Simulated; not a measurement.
# NaMo16: the cost of one run

Method: DFT PBEsol, scalar-relativistic, plane waves, PAW.

The COD entry's cell or inner coordinates are ideal or old and differ from later refinements, so a difference from it is no clean test against experiment.

## 1. The structure to begin with

Symmetry: P2, No. 3, monoclinic system. The conventional cell has a = 5.442 Å, b = 27.565 Å, c = 5.442 Å, α = 90.00°, β = 109.47°, γ = 90.00°. Around Mo (site symmetry 1) lie 6 Mo at 2.72 Å. Mo (site symmetry 1) is surrounded by 8 Mo at 2.72 Å. Only part of the 9 independent sites is listed.

Structure file:

```
Mo Na
1.0
     5.44210    0.00000    0.00000
    -1.81403    5.13086    0.00000
     0.00000    0.00000   27.56519
Mo Na
16 1
Direct
  0.25000 0.25000 0.32650
  0.25000 0.75000 0.32650
  0.75000 0.25000 0.32650
  0.75000 0.75000 0.32650
  0.00000 0.00000 0.40710
  0.00000 0.50000 0.40710
  0.50000 0.00000 0.40710
  0.50000 0.50000 0.40710
  0.25000 0.25000 0.48770
  0.25000 0.75000 0.48770
  0.75000 0.25000 0.48770
  0.75000 0.75000 0.48770
  0.00000 0.00000 0.56830
  0.00000 0.50000 0.56830
  0.50000 0.00000 0.56830
  0.50000 0.50000 0.56830
  0.00000 0.75000 0.67350
```

Slab cut from the bulk at the bulk's listed lattice constants, lower half held.

## 2. Relaxing the atoms

Contents of input.yaml:

```yaml
crystal:
  lattice:
    - [5.44210364, 0.0, 0.0]
    - [-1.81403454, 5.13086452, 0.0]
    - [0.0, 0.0, 27.5651885522]
  atoms:
    - { symbol: Mo, position: [0.25, 0.25, 0.3264987643] }
    - { symbol: Mo, position: [0.25, 0.75, 0.3264987643] }
    - { symbol: Mo, position: [0.75, 0.25, 0.3264987643] }
    - { symbol: Mo, position: [0.75, 0.75, 0.3264987643] }
    - { symbol: Mo, position: [0.0, 0.0, 0.407097866] }
    - { symbol: Mo, position: [0.0, 0.5, 0.407097866] }
    - { symbol: Mo, position: [0.5, 0.0, 0.407097866] }
    - { symbol: Mo, position: [0.5, 0.5, 0.407097866] }
    - { symbol: Mo, position: [0.25, 0.25, 0.4876969766] }
    - { symbol: Mo, position: [0.25, 0.75, 0.4876969766] }
    - { symbol: Mo, position: [0.75, 0.25, 0.4876969766] }
    - { symbol: Mo, position: [0.75, 0.75, 0.4876969766] }
    - { symbol: Mo, position: [0.0, 0.0, 0.5682960783] }
    - { symbol: Mo, position: [0.0, 0.5, 0.5682960783] }
    - { symbol: Mo, position: [0.5, 0.0, 0.5682960783] }
    - { symbol: Mo, position: [0.5, 0.5, 0.5682960783] }
    - { symbol: Na, position: [0.0, 0.75, 0.6735012357], spin: 1.0 }
basis:
  ecutwfc: 420.0
  fft_grid_basis: typed
kpoints:
  mp_grid: { grid: [5, 5, 1] }
hamiltonian:
  xc: pbesol
  pseudopotentials: { kind: paw }
scf:
  occupations: { method: gaussian, width: 0.1 }
output:
  forces: true
  eigenvalues: true
  populations: true
efield:
  axis: 3
  dipole_correction: true
  ramp_width: 0.04
magnetization:
  spin_polarized: true
relax:
  adjacent_minimum: "off"
  f_tol: 0.04
  max_steps: 40
  constraints: [{ sites: [0, 1, 2, 3, 4, 5, 6, 7] }]
```

Run with:

```console
> dft run input.yaml --threads 4 --pin off --max-ram 8847MiB --backend cpu --events-out ev --progress --plain --runs-dir out
```

**Question.** How long does this run take on 4 threads of Arm Neoverse V1, shared host, and how much memory does it need?

About 9.5 min, with a peak of 3.4 GiB.
